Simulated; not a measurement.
# MgAl2C2: candidate structures

Aim: relax 2 candidate structures of MgAl2C2 by the same steps and rank them by energy.

Program: an electronic-structure code. Level of theory: DFT PBE, scalar-relativistic, plane waves, PAW. These are calculated values, not measurements.

2 further runs of the same task are left out: 2 set aside as unsound or not needed. Runs told in other sessions of the task aren't counted.

### 1 The system as given

The structure is trigonal, space group P-3m1 (No. 164). The conventional cell has a = 3.377 Å, b = 3.377 Å, c = 5.817 Å, α = 90.00°, β = 90.00°, γ = 120.00°. Mg (site symmetry -3m) is surrounded by 6 C at 2.49 Å. Al (site symmetry 3m) has 4 C at 2.06 to 2.08 Å in its first shell of neighbours. C (site symmetry 3m) has 4 Al at 2.06 to 2.08 Å and 3 Mg at 2.49 Å in its first shell of neighbours.

Coordinates:

```cif
data_structure
_symmetry_space_group_name_H-M 'P 1'
_symmetry_Int_Tables_number 1
_cell_length_a 3.3770
_cell_length_b 3.3770
_cell_length_c 5.8170
_cell_angle_alpha 90.000
_cell_angle_beta 90.000
_cell_angle_gamma 120.000
_cell_volume 57.45
loop_
_atom_site_label
_atom_site_type_symbol
_atom_site_fract_x
_atom_site_fract_y
_atom_site_fract_z
_atom_site_occupancy
Mg1 Mg 0.00000 0.00000 0.00000 1
Al1 Al 0.33333 0.66667 0.37730 1
Al2 Al 0.66667 0.33333 0.62270 1
C1 C 0.33333 0.66667 0.73460 1
C2 C 0.66667 0.33333 0.26540 1
```

This is candidate A: structure reported for this formula (P-3m1, No. 164).

### 2 Quick check of gap, pressure and forces (candidate A)

File input.yaml:

```yaml
crystal:
  lattice:
    - [3.3770009576, 0.0, 0.0]
    - [-1.6885004788, 2.9245686179, 0.0]
    - [0.0, 0.0, 5.817]
  atoms:
    - { symbol: Mg, position: [0.0, 0.0, 0.0] }
    - { symbol: Al, position: [0.3333333333, 0.6666666667, 0.3773] }
    - { symbol: Al, position: [0.6666666667, 0.3333333333, 0.6227] }
    - { symbol: C, position: [0.3333333333, 0.6666666667, 0.7346] }
    - { symbol: C, position: [0.6666666667, 0.3333333333, 0.2654] }
basis:
  ecutwfc: 420
kpoints:
  mp_grid: { grid: [6, 6, 4] }
hamiltonian:
  xc: pbe
scf:
  occupations: { method: gaussian, width: 0.1 }
  lower_state_search: "off"
output:
  forces: true
  stress: true
  eigenvalues: true
```

Run with:

```console
> dft run input.yaml --threads 1 --pin off --max-ram 2560MiB --backend cpu --events-out ev --progress --plain --runs-dir out
```

Output, cut to the lines that bear on the results:

```text
[...]
SCF converged after 6 iterations
Free energy (F): -3500.499572 eV
[...]
E sigma→0 (E₀):  -3500.499572 eV
Fermi energy:    9.349407 eV
[...]
--- Forces (eV/Å), atoms counted from 1 ---
  atom   1  Mg     0.00000000     0.00000000     0.00000000
  atom   2  Al     0.00000000    -0.00000000    -3.06981440
  atom   3  Al     0.00000000     0.00000000     3.06981440
  atom   4  C      0.00000000    -0.00000000    -0.79149239
  atom   5  C      0.00000000     0.00000000     0.79149239
[...]
--- Stress (GPa, compression-positive) ---
        4.058650       0.000000       0.000000
       -0.000000       4.058650      -0.000000
        0.000000      -0.000000       1.089845
  P = ⅓ Tr σ = 3.0690 GPa (30.690 kbar)
--- Band table (eV; the first three rows and the last of 24) ---
  k-point 0: bands = ["-66.5694", "-33.3248", "-33.3178", "-33.3178", "-4.8709", "-2.1270", "2.0784", "7.5419", "7.5419", "8.0045", "8.5248", "8.5248", "11.8605", "13.1806", "15.1683", "15.1683"]
[...]
```

Wall time 1.1 s (1 thread of Arm Neoverse V2, shared host); peak memory 0.3 GiB.

From the probe: pressure 3.1 GPa, largest force 3.07 eV/Å, gap on this mesh 1.66 eV. Stress or forces are large, so a loose relaxation on a coarse mesh comes first.

### 3 A loose first relaxation (candidate A)

Changes to input.yaml since step 2:

```diff
@@ -24 +24,6 @@
   eigenvalues: true
+relax:
+  adjacent_minimum: "off"
+  f_tol: 0.04
+  max_steps: 70
+  cell: { stress_tol: 0.4 }
```

Run with:

```console
> dft run input.yaml --threads 1 --pin off --max-ram 2560MiB --backend cpu --events-out ev --progress --plain --runs-dir out
```

Output:

```text
Warning: RAYON_NUM_THREADS=1 ignored (pool sized by the plan → 1); use --threads N
Engine: dft, aarch64-unknown-linux-gnu
Pseudopotentials: kind: paw
Pseudopotential: Mg, paw, valence charge 10, recommended cutoff 420 eV (normal), Mg.paw
Pseudopotential: Al, paw, valence charge 3, recommended cutoff 420 eV (normal), Al.paw
Pseudopotential: C, paw, valence charge 4, recommended cutoff 420 eV (normal), C.paw
Functional definition: PBE
  parameter kappa = 0.804
  parameter beta = 0.06672455060314922
  exchange = pbe_x(kappa = kappa, mu = beta*pi^2/3)
  correlation = pbe_c(beta = beta)
Crystal: 5 atoms, lattice volume = 57.450 Å³
Basis set: ecut = 420 eV, 1135 PW (Γ), exchange–correlation on 48×48×80 points (8 copies of the dense FFT grid, shifted against one another)
Bands: 17, of which v1, the nominal top of the filled ones, is band 12 counted from 1 (11 counted from 0)
Symmetry: 12 space group operations
Space group: P-3m1 (ITA 164), of the structure as read, at distance tolerance 3.9e-5 Å
k-points: 24 of 144
Non-local potential: Mg, projectors of the file, l = 0: 3, l = 1: 2, l = 2: 1
Non-local potential: Al, projectors of the file, l = 0: 2, l = 1: 2, l = 2: 1
Non-local potential: C, projectors of the file, l = 0: 2, l = 1: 2, l = 2: 1
PAW form: soft (Blöchl's): semilocal exchange-correlation on the pseudo side does not see the compensation charge
PAW one-centre angular grid: Mg, 110 points (default); XC on 64 Gauss nodes
PAW one-centre angular grid: Al, 110 points (default); XC on 64 Gauss nodes
PAW one-centre angular grid: C, 110 points (default); XC on 64 Gauss nodes
Initial density: superposition of atomic densities (neutral atoms: chi_scale 0, normalization atom), corrected by the library's trained network
Initial wavefunctions: pseudopotential atomic-orbital guess
Functional: x = pbe(κ = 0.804, μ = 0.2195149727645171), c = pbe(β = 0.06672455060314922)
SCF iter   1: F=—  HF=-3500.499731 eV  |F-HF|=—  |Δ(HF+E_count)|=         —  Δρ=1.60e-3  dr2=1.39e-3  ethr=1.77e-3  ⟨swp⟩=5.5  Hψ=2268  notcnv=0
preconditioner: auto → none  [insulator: Δε(μ)=1.639 eV  Ē_g=10.275 eV  σ=0.100 eV  W_gap=1.00  n_scr=10 (ndim 8)  ℏωp=19.6 eV  f_vac=0.000  D(μ)=0.00/eV (n_scr^D=0)  ε∞_Penn≈4.6]
SCF iter   2: F=—  HF=-3500.499620 eV  |F-HF|=—  |Δ(HF+E_count)|=   1.11e-4  Δρ=5.90e-4  dr2=9.82e-5  ethr=5.80e-6  ⟨swp⟩=2.8  Hψ=797  notcnv=0
SCF iter   3: F=—  HF=-3500.499550 eV  |F-HF|=—  |Δ(HF+E_count)|=   6.97e-5  Δρ=1.80e-4  dr2=8.08e-6  ethr=4.09e-7  ⟨swp⟩=2.0  Hψ=537  notcnv=0
SCF iter   4: F=—  HF=-3500.499571 eV  |F-HF|=—  |Δ(HF+E_count)|=   2.08e-5  Δρ=4.88e-5  dr2=2.34e-6  ethr=3.37e-8  ⟨swp⟩=2.0  Hψ=563  notcnv=0
SCF iter   5: F=—  HF=-3500.499572 eV  |F-HF|=—  |Δ(HF+E_count)|=   6.35e-7  Δρ=1.09e-5  dr2=1.27e-7  ethr=9.75e-9  ⟨swp⟩=2.0  Hψ=506  notcnv=0
SCF iter   6: F=-3500.499572 eV  HF=-3500.499572 eV  |F-HF|=1.93e-9  |Δ(HF+E_count)|=   3.15e-8  Δρ=2.02e-6  dr2=1.14e-9  ethr=4.17e-10  ⟨swp⟩=7.4  Hψ=1800  notcnv=0
SCF 1 converged in 6 iterations: F = -3500.499572 eV  dr2 = 1.14e-9
relax step   1: F+E_penalty+E_count = -3500.49957158 eV  Δ(F+E_penalty+E_count) = +0.000e0 eV  max|allowed force component| = 3.070e0 eV/Å  Δτ_max = 0.0000 Å  P = +3.069 GPa  Ω = 57.450 Å³  (6 SCF iters, dr2 threshold 1.00e-7 eV, accepted)
Crystal: 5 atoms, lattice volume = 57.102 Å³
Basis set: ecut = 420 eV, 1099 PW (Γ), exchange–correlation on 48×48×80 points (8 copies of the dense FFT grid, shifted against one another)
Initial density: handed on by an earlier stage of this run
Initial wavefunctions: those handed on with the density
iter 1 solved again at ethr=1.57e-4 eV; its pass at ethr=3.10e-3 eV (dr2=3.77e-2 eV) is discarded
SCF iter   1: F=—  HF=-3500.859205 eV  |F-HF|=—  |Δ(HF+E_count)|=         —  Δρ=6.58e-3  dr2=3.83e-2  ethr=1.57e-4  ⟨swp⟩=1.0  Hψ=2556  notcnv=0
preconditioner: auto → none  [insulator: Δε(μ)=1.820 eV  Ē_g=10.309 eV  σ=0.100 eV  W_gap=1.00  n_scr=10 (ndim 8)  ℏωp=19.7 eV  f_vac=0.000  D(μ)=0.00/eV (n_scr^D=0)  ε∞_Penn≈4.6]
SCF iter   2: F=—  HF=-3500.853123 eV  |F-HF|=—  |Δ(HF+E_count)|=   6.08e-3  Δρ=3.35e-3  dr2=1.19e-2  ethr=1.57e-4  ⟨swp⟩=2.0  Hψ=669  notcnv=0
SCF iter   3: F=—  HF=-3500.850450 eV  |F-HF|=—  |Δ(HF+E_count)|=   2.67e-3  Δρ=1.87e-3  dr2=1.02e-3  ethr=4.94e-5  ⟨swp⟩=2.0  Hψ=523  notcnv=0
SCF iter   4: F=—  HF=-3500.850557 eV  |F-HF|=—  |Δ(HF+E_count)|=   1.07e-4  Δρ=4.57e-4  dr2=8.94e-5  ethr=4.23e-6  ⟨swp⟩=2.4  Hψ=588  notcnv=0
SCF iter   5: F=—  HF=-3500.850589 eV  |F-HF|=—  |Δ(HF+E_count)|=   3.20e-5  Δρ=1.16e-4  dr2=3.74e-6  ethr=3.72e-7  ⟨swp⟩=2.0  Hψ=571  notcnv=0
SCF iter   6: F=-3500.850591 eV  HF=-3500.850591 eV  |F-HF|=4.35e-8  |Δ(HF+E_count)|=   1.59e-6  Δρ=1.38e-5  dr2=5.54e-8  ethr=2.08e-9  ⟨swp⟩=5.5  Hψ=1835  notcnv=0
SCF 2 converged in 6 iterations: F = -3500.850591 eV  dr2 = 5.54e-8
relax step   2: F+E_penalty+E_count = -3500.85059085 eV  Δ(F+E_penalty+E_count) = -3.510e-1 eV  max|allowed force component| = 1.110e0 eV/Å  Δτ_max = 0.1028 Å  P = +1.477 GPa  Ω = 57.102 Å³  energy of the carried Pulay correction = +4.351e-4 eV  (6 SCF iters, dr2 threshold 5.00e-7 eV, accepted)
Crystal: 5 atoms, lattice volume = 57.826 Å³
Basis set: ecut = 420 eV, 1123 PW (Γ), exchange–correlation on 48×48×80 points (8 copies of the dense FFT grid, shifted against one another)
iter 1 solved again at ethr=2.68e-5 eV; its pass at ethr=3.10e-3 eV (dr2=6.44e-3 eV) is discarded
SCF iter   1: F=—  HF=-3500.939812 eV  |F-HF|=—  |Δ(HF+E_count)|=         —  Δρ=3.78e-3  dr2=6.47e-3  ethr=2.68e-5  ⟨swp⟩=1.0  Hψ=2702  notcnv=0
preconditioner: auto → none  [insulator: Δε(μ)=1.764 eV  Ē_g=10.230 eV  σ=0.100 eV  W_gap=1.00  n_scr=10 (ndim 8)  ℏωp=19.5 eV  f_vac=0.000  D(μ)=0.00/eV (n_scr^D=0)  ε∞_Penn≈4.6]
SCF iter   2: F=—  HF=-3500.937996 eV  |F-HF|=—  |Δ(HF+E_count)|=   1.82e-3  Δρ=1.57e-3  dr2=9.84e-4  ethr=2.68e-5  ⟨swp⟩=2.0  Hψ=527  notcnv=0
SCF iter   3: F=—  HF=-3500.937786 eV  |F-HF|=—  |Δ(HF+E_count)|=   2.09e-4  Δρ=6.35e-4  dr2=1.89e-4  ethr=4.10e-6  ⟨swp⟩=2.1  Hψ=534  notcnv=0
SCF iter   4: F=—  HF=-3500.937791 eV  |F-HF|=—  |Δ(HF+E_count)|=   5.08e-6  Δρ=1.26e-4  dr2=2.31e-6  ethr=7.87e-7  ⟨swp⟩=2.0  Hψ=526  notcnv=0
iter 5 did not close the SCF: its close was put off for the readings that it lacked (scf_convergence_deferred on its scf_iter line)
SCF iter   5: F=-3500.937793 eV  HF=-3500.937793 eV  |F-HF|=5.61e-9  |Δ(HF+E_count)|=   1.54e-6  Δρ=1.20e-5  dr2=4.82e-8  ethr=9.61e-9  ⟨swp⟩=2.1  Hψ=559  notcnv=0
SCF iter   6: F=-3500.937793 eV  HF=-3500.937793 eV  |F-HF|=9.70e-10  |Δ(HF+E_count)|=   1.28e-8  Δρ=2.07e-6  dr2=1.37e-9  ethr=2.01e-10  ⟨swp⟩=2.2  Hψ=1301  notcnv=0
SCF 3 converged in 6 iterations: F = -3500.937793 eV  dr2 = 1.37e-9
relax step   3: F+E_penalty+E_count = -3500.93779299 eV  Δ(F+E_penalty+E_count) = -8.720e-2 eV  max|allowed force component| = 6.056e-1 eV/Å  Δτ_max = 0.0328 Å  P = +0.546 GPa  Ω = 57.826 Å³  energy of the carried Pulay correction = -4.664e-4 eV  (6 SCF iters, dr2 threshold 5.00e-7 eV, accepted)
Crystal: 5 atoms, lattice volume = 58.030 Å³
iter 1 solved again at ethr=7.22e-5 eV; its pass at ethr=3.10e-3 eV (dr2=1.73e-2 eV) is discarded
SCF iter   1: F=—  HF=-3500.990789 eV  |F-HF|=—  |Δ(HF+E_count)|=         —  Δρ=4.25e-3  dr2=1.74e-2  ethr=7.22e-5  ⟨swp⟩=1.0  Hψ=2682  notcnv=0
preconditioner: auto → none  [insulator: Δε(μ)=1.812 eV  Ē_g=10.189 eV  σ=0.100 eV  W_gap=1.00  n_scr=10 (ndim 8)  ℏωp=19.5 eV  f_vac=0.000  D(μ)=0.00/eV (n_scr^D=0)  ε∞_Penn≈4.7]
SCF iter   2: F=—  HF=-3500.986203 eV  |F-HF|=—  |Δ(HF+E_count)|=   4.59e-3  Δρ=1.65e-3  dr2=3.67e-3  ethr=7.22e-5  ⟨swp⟩=2.0  Hψ=586  notcnv=0
SCF iter   3: F=—  HF=-3500.985287 eV  |F-HF|=—  |Δ(HF+E_count)|=   9.15e-4  Δρ=8.81e-4  dr2=3.09e-4  ethr=1.53e-5  ⟨swp⟩=2.0  Hψ=519  notcnv=0
SCF iter   4: F=—  HF=-3500.985101 eV  |F-HF|=—  |Δ(HF+E_count)|=   1.86e-4  Δρ=2.06e-4  dr2=1.33e-5  ethr=1.29e-6  ⟨swp⟩=2.4  Hψ=582  notcnv=0
iter 5 did not close the SCF: its close was put off for the readings that it lacked (scf_convergence_deferred on its scf_iter line)
SCF iter   5: F=-3500.985099 eV  HF=-3500.985099 eV  |F-HF|=8.38e-8  |Δ(HF+E_count)|=   2.43e-6  Δρ=2.33e-5  dr2=2.03e-7  ethr=5.55e-8  ⟨swp⟩=2.5  Hψ=604  notcnv=0
SCF iter   6: F=-3500.985099 eV  HF=-3500.985099 eV  |F-HF|=6.93e-10  |Δ(HF+E_count)|=   2.56e-8  Δρ=2.73e-6  dr2=2.97e-9  ethr=8.45e-10  ⟨swp⟩=3.0  Hψ=1407  notcnv=0
SCF 4 converged in 6 iterations: F = -3500.985099 eV  dr2 = 2.97e-9
relax step   4: F+E_penalty+E_count = -3500.98509872 eV  Δ(F+E_penalty+E_count) = -4.731e-2 eV  max|allowed force component| = 1.771e-1 eV/Å  Δτ_max = 0.0266 Å  P = +0.144 GPa  Ω = 58.030 Å³  energy of the carried Pulay correction = -7.186e-4 eV  (6 SCF iters, dr2 threshold 5.00e-7 eV, accepted)
Crystal: 5 atoms, lattice volume = 57.965 Å³
iter 1 solved again at ethr=3.40e-5 eV; its pass at ethr=3.10e-3 eV (dr2=8.16e-3 eV) is discarded
SCF iter   1: F=—  HF=-3500.993279 eV  |F-HF|=—  |Δ(HF+E_count)|=         —  Δρ=2.63e-3  dr2=9.05e-3  ethr=3.40e-5  ⟨swp⟩=1.0  Hψ=2141  notcnv=0
preconditioner: auto → none  [insulator: Δε(μ)=1.838 eV  Ē_g=10.192 eV  σ=0.100 eV  W_gap=1.00  n_scr=10 (ndim 8)  ℏωp=19.5 eV  f_vac=0.000  D(μ)=0.00/eV (n_scr^D=0)  ε∞_Penn≈4.7]
SCF iter   2: F=—  HF=-3500.991261 eV  |F-HF|=—  |Δ(HF+E_count)|=   2.02e-3  Δρ=1.01e-3  dr2=2.13e-3  ethr=3.40e-5  ⟨swp⟩=2.0  Hψ=551  notcnv=0
SCF iter   3: F=—  HF=-3500.990745 eV  |F-HF|=—  |Δ(HF+E_count)|=   5.15e-4  Δρ=5.50e-4  dr2=8.88e-5  ethr=8.88e-6  ⟨swp⟩=2.0  Hψ=518  notcnv=0
SCF iter   4: F=—  HF=-3500.990603 eV  |F-HF|=—  |Δ(HF+E_count)|=   1.42e-4  Δρ=7.51e-5  dr2=9.41e-7  ethr=3.70e-7  ⟨swp⟩=2.0  Hψ=582  notcnv=0
iter 5 did not close the SCF: its close was put off for the readings that it lacked (scf_convergence_deferred on its scf_iter line)
SCF iter   5: F=-3500.990604 eV  HF=-3500.990604 eV  |F-HF|=2.09e-8  |Δ(HF+E_count)|=   6.22e-7  Δρ=8.37e-6  dr2=3.77e-8  ethr=3.92e-9  ⟨swp⟩=2.4  Hψ=574  notcnv=0
SCF iter   6: F=-3500.990604 eV  HF=-3500.990604 eV  |F-HF|=1.55e-10  |Δ(HF+E_count)|=   5.85e-9  Δρ=1.39e-6  dr2=7.52e-10  ethr=1.57e-10  ⟨swp⟩=2.0  Hψ=1220  notcnv=0
SCF 5 converged in 6 iterations: F = -3500.990604 eV  dr2 = 7.52e-10
relax step   5: F+E_penalty+E_count = -3500.99060380 eV  Δ(F+E_penalty+E_count) = -5.505e-3 eV  max|allowed force component| = 1.906e-2 eV/Å  Δτ_max = 0.0168 Å  P = +0.011 GPa  Ω = 57.965 Å³  energy of the carried Pulay correction = -6.384e-4 eV  (6 SCF iters, dr2 threshold 5.00e-7 eV, accepted)
Initial wavefunctions: pseudopotential atomic-orbital guess (no wavefunctions were taken with the density)
iter 1 solved again at ethr=1.92e-8 eV; its pass at ethr=3.10e-3 eV (dr2=4.62e-6 eV) is discarded
SCF iter   1: F=—  HF=-3500.991336 eV  |F-HF|=—  |Δ(HF+E_count)|=         —  Δρ=3.20e-5  dr2=8.36e-8  ethr=1.92e-8  ⟨swp⟩=3.0  Hψ=3361  notcnv=0
preconditioner: auto → none  [insulator: Δε(μ)=1.838 eV  Ē_g=10.196 eV  σ=0.100 eV  W_gap=1.00  n_scr=10 (ndim 8)  ℏωp=19.5 eV  f_vac=0.000  D(μ)=0.00/eV (n_scr^D=0)  ε∞_Penn≈4.7]
SCF iter   2: F=—  HF=-3500.991209 eV  |F-HF|=—  |Δ(HF+E_count)|=   1.26e-4  Δρ=1.57e-5  dr2=1.85e-8  ethr=3.48e-10  ⟨swp⟩=2.0  Hψ=659  notcnv=0
SCF iter   3: F=—  HF=-3500.991209 eV  |F-HF|=—  |Δ(HF+E_count)|=   2.13e-7  Δρ=6.50e-6  dr2=4.45e-9  ethr=7.70e-11  ⟨swp⟩=2.1  Hψ=540  notcnv=0
iter 4 did not close the SCF: its close was put off for the readings that it lacked (scf_convergence_deferred on its scf_iter line)
SCF iter   4: F=-3500.991210 eV  HF=-3500.991210 eV  |F-HF|=3.27e-11  |Δ(HF+E_count)|=   4.22e-8  Δρ=1.39e-6  dr2=1.65e-9  ethr=1.86e-11  ⟨swp⟩=2.1  Hψ=574  notcnv=0
iter 5 did not close the SCF: its close was put off for the readings that it lacked (scf_convergence_deferred on its scf_iter line)
SCF iter   5: F=-3500.991210 eV  HF=-3500.991210 eV  |F-HF|=5.46e-12  |Δ(HF+E_count)|=  9.53e-10  Δρ=2.17e-7  dr2=1.33e-11  ethr=6.86e-12  ⟨swp⟩=2.0  Hψ=522  notcnv=0
SCF iter   6: F=-3500.991210 eV  HF=-3500.991210 eV  |F-HF|=0.00e0  |Δ(HF+E_count)|=  8.19e-12  Δρ=1.85e-8  dr2=6.29e-14  ethr=1.00e-12  ⟨swp⟩=1.7  Hψ=950  notcnv=0
SCF 6 converged in 6 iterations: F = -3500.991210 eV  dr2 = 6.29e-14
relax step   6: F+E_penalty+E_count = -3500.99120952 eV  Δ(F+E_penalty+E_count) = -6.057e-4 eV  max|allowed force component| = 1.908e-2 eV/Å  Δτ_max = 0.0000 Å  P = +0.034 GPa  Ω = 57.965 Å³  stress off target by 2.08e-1 GPa  SCF on the basis re-selected at this cell (its energy is not comparable with the rows above)  (6 SCF iters)
basis re-selected at this cell: Δ(F+E_penalty+E_count) = -6.057e-4 eV, ΔP = +0.023 GPa vs the last step (what re-selecting the basis moved, of the pressure what is left beyond the Pulay correction that the steps carried, after the strain that the cell walked since its last selection, with what the two solves' SCF thresholds leave and, on support functions, any second-order correction that the steps lacked; it is no measure of the basis error at this ecutwfc). This SCF's stress stands 2.08e-1 GPa from its target on what of the cell is left free (relax.cell.stress_tol is 4.00e-1 GPa) and its largest allowed force component is 1.91e-2 eV/Å (relax.f_tol is 4.00e-2 eV/Å): within both
SCF converged after 6 iterations
Free energy (F): -3500.991210 eV
Harris-Foulkes:  -3500.991210 eV  (|F-HF|=0.00e0)
Internal energy: -3500.991210 eV  (E = F + TS)
E sigma→0 (E₀):  -3500.991210 eV
Fermi energy:    9.401236 eV
--- Per-component energies (eV) ---
  E_band       = -278.006478
  E_kinetic    = 305.234274
  E_local      = -1839.494555  (includes V_loc(G=0)·N_el)
  E_nonlocal   = 168.227256
  E_hartree    = 677.507312
  E_xc         = -207.895513
  E_vxc        = -218.832025  (∫ρ·V_xc dr)
  E_paw        = -1425.395572  (= ΣΔE_a)
  E_vpaw       = -48.156055  (= ΣTr[D̂ρ^β])
  E_aug_tail   = 0.000004  (compensation charges beyond the density's cutoff)
  E_ewald      = -1179.174415
  E_smearing   = -0.000000  (= −TS)
  E_closure    = 0.000000  (closes the sum)
  Σ components = -3500.991210   (vs F -3500.991210, Δ=0.00e0)
--- Forces (eV/Å), atoms counted from 1 ---
  atom   1  Mg    -0.00000000     0.00000000     0.00000000
  atom   2  Al     0.00000000     0.00000000    -0.01907922
  atom   3  Al    -0.00000000    -0.00000000     0.01907922
  atom   4  C      0.00000000    -0.00000000    -0.01190914
  atom   5  C      0.00000000     0.00000000     0.01190914
  max |Σ_I F_I| component: 3.01e-17 eV/Å
--- Stress (GPa, compression-positive) ---
       -0.052612       0.000000      -0.000000
        0.000000      -0.052612       0.000000
       -0.000000       0.000000       0.207838
  P = ⅓ Tr σ = 0.0342 GPa (0.342 kbar)
--- Band table (eV; the first three rows and the last of 24) ---
  k-point 0: bands = ["-66.7573", "-33.5163", "-33.5051", "-33.5051", "-4.6917", "-2.1831", "2.0982", "7.4232", "7.4232", "8.2728", "8.3018", "8.3018", "11.7001", "12.9404", "15.1214", "15.1214", "15.3231"]
  k-point 1: bands = ["-66.7573", "-33.5163", "-33.5051", "-33.5051", "-4.5475", "-2.5939", "2.9313", "7.0069", "7.4951", "7.4951", "8.2124", "8.2124", "12.3787", "13.3486", "15.0259", "15.0597", "15.0597"]
  k-point 2: bands = ["-66.7573", "-33.5163", "-33.5051", "-33.5051", "-4.3482", "-3.0113", "4.4579", "5.2155", "7.5913", "7.5913", "8.0988", "8.0988", "12.8120", "13.7322", "15.0217", "15.0605", "15.0605"]
  k-point 23: bands = ["-66.7565", "-33.5141", "-33.5141", "-33.5141", "-1.4219", "-1.4219", "3.0393", "3.0393", "3.3532", "4.4482", "7.4138", "7.4138", "11.9813", "11.9813", "12.8149", "14.6213", "16.2290"]
--- Relaxed structure (5 steps of the walk, 5 accepted, 1 SCFs on fresh bases) ---
  F+E_penalty+E_count = -3500.99120952 eV   max|allowed force component| = 1.908e-2 eV/Å   (the final SCF, on the basis selected at the relaxed cell)
  cell:  # Å, volume = 57.9649 Å³
    - [3.3921525547639413, 2.696875912791321e-33, 2.247396593992767e-33]
    - [-1.6960762773819706, 2.9376902859378573, 4.818310931854472e-19]
    - [6.193948370812666e-33, 9.58367484322885e-19, 5.816797474783972]
  atoms:
    - { symbol: Mg, position: [-6.235251989606926e-34, 4.258524452976211e-34, 4.473242588903578e-19] }
    - { symbol: Al, position: [0.3333333333333334, 0.6666666666666669, 0.3502315315793008] }
    - { symbol: Al, position: [0.6666666666666667, 0.3333333333333334, 0.6497684684206994] }
    - { symbol: C, position: [0.3333333333333334, 0.6666666666666669, 0.7299701252247695] }
    - { symbol: C, position: [0.6666666666666667, 0.3333333333333334, 0.2700298747752309] }
```

It took 7.8 s on 1 thread of Arm Neoverse V2, shared host; peak memory 0.32 GiB.

Relaxation path:

| step | E - E(step 1) (eV/cell) | largest force component (eV/Å) | pressure (GPa) | volume (Å³) |
| --- | --- | --- | --- | --- |
| 1 | 0.0000 | 3.0698 | 3.07 | 57.45 |
| 2 | -0.3510 | 1.1100 | 1.48 | 57.10 |
| 3 | -0.4382 | 0.6056 | 0.55 | 57.83 |
| 4 | -0.4855 | 0.1771 | 0.14 | 58.03 |
| 5 | -0.4910 | 0.0191 | 0.01 | 57.96 |
| 6 | -0.4916 | 0.0191 | 0.03 | 57.96 |

Step 1 is the start. Step 6 repeats the geometry before it on a plane-wave basis chosen anew for that cell, so its energy need not be comparable with the rows above.

|  | before | after | change |
| --- | --- | --- | --- |
| a (Å) | 3.377 | 3.392 | +0.4 % |
| b (Å) | 3.377 | 3.392 | +0.4 % |
| c (Å) | 5.817 | 5.817 | 0.0 % |
| volume (Å³/atom) | 11.49 | 11.59 | +0.9 % |
| shortest distance (Å) | 2.055 | 2.013 | -2.1 % |
| space group (0.01 Å) | P-3m1 | P-3m1 | same |

The run keeps the 12 symmetry operations of the start, so it could not have lowered the symmetry.

[end of part 1 of 4]
